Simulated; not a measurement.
Program: an electronic-structure code.

The input (input.yaml):

```yaml
accuracy: low
crystal:
  lattice:
    - [0.0, 4.290843, 4.290843]
    - [4.290843, 0.0, 4.290843]
    - [4.290843, 4.290843, 0.0]
  atoms:
    - { symbol: Na, position: [0.49049912, 0.52638759, 0.51510239] }
    - { symbol: V, position: [0.00853885, -0.01029688, -0.01598339], spin: 1.5 }
    - { symbol: H, position: [0.45450962, 0.16534649, 0.32950123] }
    - { symbol: H, position: [0.84864223, 0.82229348, 0.53074342] }
    - { symbol: H, position: [0.25262631, 0.34402237, 0.14551758] }
    - { symbol: H, position: [0.16050888, 0.08676302, 0.41134139] }
    - { symbol: H, position: [0.57488829, 0.80921388, 0.81800671] }
    - { symbol: H, position: [0.84005206, 0.7897947, 0.83968199] }
    - { symbol: H, position: [0.13311026, 0.33995661, 0.46554405] }
    - { symbol: H, position: [0.83154274, 0.54141699, 0.77185552] }
    - { symbol: "N", position: [0.25361424, 0.22544366, 0.33400674] }
    - { symbol: "N", position: [0.77636689, 0.74069521, 0.72666339] }
    - { symbol: F, position: [0.79105372, 0.2518434, 0.1550119] }
    - { symbol: F, position: [0.24014087, 0.74199321, 0.79629483] }
    - { symbol: F, position: [0.20410993, 0.76511073, 0.26571516] }
    - { symbol: F, position: [0.72532681, 0.25931647, 0.80128492] }
    - { symbol: F, position: [0.23327682, 0.21251808, 0.76815559] }
    - { symbol: F, position: [0.76750168, 0.79523022, 0.17682511] }
magnetization:
  spin_polarized: true
basis:
  ecutwfc: 420.0
kpoints:
  mp_grid: { grid: [2, 2, 2] }
hamiltonian:
  xc: pbe
scf:
  occupations: { method: fermi_dirac, width: 0.05 }
  lower_state_search: "off"
  max_iter: 61
md:
  timestep: 0.75
  n_steps: 25
  ensemble: nvt_langevin
  temperature: 2400.0
  initial_velocities: maxwell_boltzmann
  seed: 390517
  friction: 0.005
  temperature_schedule: [{ n_steps: 500, end_temperature: 100.0 }]
```

Launched with:

```bash
$ dft run input.yaml --threads 1 --pin off --max-ram 3072MiB --backend cpu --events-out ev --progress --plain --runs-dir out
```

Question: What does the program answer?

Answer: The program refused the input.

```
Error: invalid value for `md.temperature_schedule`: takes 500 steps (the sum of its n_steps), more than the run's md.n_steps: 25 — raise that, or shorten the schedule
```

Run time: the PBE dynamics run behind this (18 atoms in its input) lasted 0.09 s of wall time on one thread of Arm Neoverse V1, with a peak memory of 0.079 GiB. The host was shared, and the program was a development build.
